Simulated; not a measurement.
**Ti3Sn: from a guess to a relaxed structure**

The task: take a trial cell of Ti3Sn to zero force and stress.

Program: an electronic-structure code. Level of theory: DFT PBE, scalar-relativistic, plane waves, PAW. These are calculated values, not measurements.

**1. The system as given**

Symmetry: Cmcm, No. 63, orthorhombic system. The conventional cell has a = 5.733 Å, b = 10.497 Å, c = 4.741 Å, α = 90.00°, β = 90.00°, γ = 90.00°. Ti (site symmetry m2m) has 4 Sn at 2.87 Å and 8 Ti at 2.96 to 2.99 Å as nearest neighbours. Ti (site symmetry m) has 8 Ti at 2.77 to 2.99 Å and 4 Sn at 2.93 to 3.05 Å as nearest neighbours. Around Sn (site symmetry m2m) lie 12 Ti at 2.87 to 3.05 Å.

Structure file:

```cif
data_structure
_symmetry_space_group_name_H-M 'Cmcm'
_symmetry_Int_Tables_number 63
_cell_length_a 5.7328
_cell_length_b 10.4971
_cell_length_c 4.7414
_cell_angle_alpha 90.000
_cell_angle_beta 90.000
_cell_angle_gamma 90.000
_cell_volume 285.33
loop_
_atom_site_label
_atom_site_type_symbol
_atom_site_symmetry_multiplicity
_atom_site_Wyckoff_symbol
_atom_site_fract_x
_atom_site_fract_y
_atom_site_fract_z
_atom_site_occupancy
Ti1 Ti 4 c 0.50000 0.32093 0.75000 1
Ti2 Ti 8 g 0.24120 0.07321 0.75000 1
Sn1 Sn 4 c 0.00000 0.33270 0.75000 1
```

The start is a polymorph listed in a database, not an invented cell.

**2. A first look at the guess**

input.yaml

```yaml
crystal:
  lattice:
    - [2.86637831, -5.24854994, 0.0]
    - [2.86637831, 5.24854994, 0.0]
    - [0.0, 0.0, 4.74143887]
  atoms:
    - { symbol: Ti, position: [0.17906755, 0.82093245, 0.25] }
    - { symbol: Ti, position: [0.82093245, 0.17906755, 0.75] }
    - { symbol: Ti, position: [0.16798951, 0.31440417, 0.25] }
    - { symbol: Ti, position: [0.31440417, 0.16798951, 0.75] }
    - { symbol: Ti, position: [0.83201049, 0.68559583, 0.75] }
    - { symbol: Ti, position: [0.68559583, 0.83201049, 0.25] }
    - { symbol: Sn, position: [0.66730006, 0.33269994, 0.25] }
    - { symbol: Sn, position: [0.33269994, 0.66730006, 0.75] }
basis:
  ecutwfc: 420
kpoints:
  mp_grid: { grid: [4, 4, 4] }
hamiltonian:
  xc: pbe
scf:
  occupations: { method: gaussian, width: 0.1 }
  lower_state_search: "off"
output:
  forces: true
  stress: true
  eigenvalues: true
```

The run is started by

```console
dft run input.yaml --threads 1 --pin off --max-ram 2560MiB --backend cpu --events-out ev --progress --plain --runs-dir out
```

Standard output, cut to the lines that bear on the results:

```text
Warning: RAYON_NUM_THREADS=1 ignored (pool sized by the plan → 1); use --threads N
[...]
Pseudopotentials: kind: paw
Pseudopotential: Ti, paw, valence charge 12, recommended cutoff 420 eV (normal), Ti.paw
Pseudopotential: Sn, paw, valence charge 14, recommended cutoff 420 eV (normal), Sn.paw
Functional definition: PBE
[...]
Crystal: 8 atoms, lattice volume = 142.664 Å³
Basis set: ecut = 420 eV, 2775 PW (Γ), exchange–correlation on 80×80×64 points (8 copies of the dense FFT grid, shifted against one another)
Bands: 60, of which v1, the nominal top of the filled ones, is band 50 counted from 1 (49 counted from 0)
Symmetry: 8 space group operations
Space group: Cmcm (ITA 63), of the structure as read, at distance tolerance 5.2e-5 Å
[...]
Entropy (-TS):   -0.025490 eV (-3.186 meV/atom)
Fermi energy:    14.153886 eV
[...]
--- Forces (eV/Å), atoms counted from 1 ---
  atom   1  Ti    -0.00000000     0.09207939     0.00000000
  atom   2  Ti     0.00000000    -0.09207939     0.00000000
  atom   3  Ti    -0.02170641     0.01675347     0.00000000
  atom   4  Ti    -0.02170641    -0.01675347     0.00000000
  atom   5  Ti     0.02170641    -0.01675347     0.00000000
  atom   6  Ti     0.02170641     0.01675347     0.00000000
  atom   7  Sn     0.00000000     0.00039359     0.00000000
  atom   8  Sn    -0.00000000    -0.00039359     0.00000000
[...]
--- Stress (GPa, compression-positive) ---
        1.398536      -0.000000       0.000000
       -0.000000       1.090188      -0.000000
        0.000000      -0.000000       0.961837
  P = ⅓ Tr σ = 1.1502 GPa (11.502 kbar)
--- Band table (eV; the first three rows and the last of 21) ---
[...]
```

Run time: 9.5 s. Hardware: 1 thread of Arm Neoverse V2, shared host; peak memory 0.46 GiB.

Read-out: pressure 1.2 GPa, largest force 0.09 eV/Å, gap on this mesh none (metal). The relaxation goes to the converged mesh at once.

**3. Spin check on a coarse mesh**

input.yaml

```yaml
crystal:
  lattice:
    - [2.86637831, -5.24854994, 0.0]
    - [2.86637831, 5.24854994, 0.0]
    - [0.0, 0.0, 4.74143887]
  atoms:
    - { symbol: Ti, position: [0.17906755, 0.82093245, 0.25], spin: 1.0 }
    - { symbol: Ti, position: [0.82093245, 0.17906755, 0.75], spin: 1.0 }
    - { symbol: Ti, position: [0.16798951, 0.31440417, 0.25], spin: 1.0 }
    - { symbol: Ti, position: [0.31440417, 0.16798951, 0.75], spin: 1.0 }
    - { symbol: Ti, position: [0.83201049, 0.68559583, 0.75], spin: 1.0 }
    - { symbol: Ti, position: [0.68559583, 0.83201049, 0.25], spin: 1.0 }
    - { symbol: Sn, position: [0.66730006, 0.33269994, 0.25] }
    - { symbol: Sn, position: [0.33269994, 0.66730006, 0.75] }
basis:
  ecutwfc: 420
kpoints:
  mp_grid: { grid: [4, 4, 4] }
hamiltonian:
  xc: pbe
scf:
  occupations: { method: gaussian, width: 0.1 }
  lower_state_search: "off"
output:
  forces: true
  stress: true
  eigenvalues: true
  populations: true
magnetization:
  spin_polarized: true
```

The run is started by

```console
dft run input.yaml --threads 1 --pin off --max-ram 2560MiB --backend cpu --events-out ev --progress --plain --runs-dir out
```

Standard output, cut to the lines that bear on the results:

```text
[...]
SCF converged after 19 iterations
Magnetization: 0.0000 μB (50.0000 up, 50.0000 down)
Absolute magnetization: 0.0000 μB (∫|ρ↑−ρ↓|, with the PAW one-centre terms)
Spin contamination: 0.0000 ħ² per cell (⟨S²⟩ above its minimum at these occupations)
[...]
Free energy (F): -27048.867400 eV
[...]
E sigma→0 (E₀):  -27048.854655 eV
Entropy (-TS):   -0.025490 eV (-3.186 meV/atom)
Fermi energy:    14.153888 eV
[...]
  P = ⅓ Tr σ = 1.1502 GPa (11.502 kbar)
--- Band table (eV; the first three rows and the last of 42) ---
[...]
--- Löwdin populations: 8 sites ---
  site symbol       q [e]    m [muB]
     0     Ti     11.6309     0.0000
     1     Ti     11.6309     0.0000
     2     Ti     11.6915     0.0000
     3     Ti     11.6915     0.0000
     4     Ti     11.6915     0.0000
     5     Ti     11.6915     0.0000
     6     Sn     14.6331    -0.0000
     7     Sn     14.6331    -0.0000
  spilling = 0.007059 (of n_electrons = 100.000000)
```

It took 47 s on 1 thread of Arm Neoverse V2, shared host; peak memory 0.6 GiB.

Per atom:

| atom | Löwdin electrons |
| --- | --- |
| Ti1 | 11.63 |
| Ti2 | 11.63 |
| Ti3 | 11.69 |
| Ti4 | 11.69 |
| Ti5 | 11.69 |
| Ti6 | 11.69 |
| Sn7 | 14.63 |
| Sn8 | 14.63 |

The Löwdin counts miss 0.71 of the 100 electrons, which the atomic orbitals do not span, so they are no charges.

The same cell is solved with trial moments on Ti. The largest site moment that stays is 0.00 μB and the cell's total 0.00 μB. The workflow keeps spin only above 0.25 μB on a site, so the next run goes without spin.

[end of part 1 of 3]
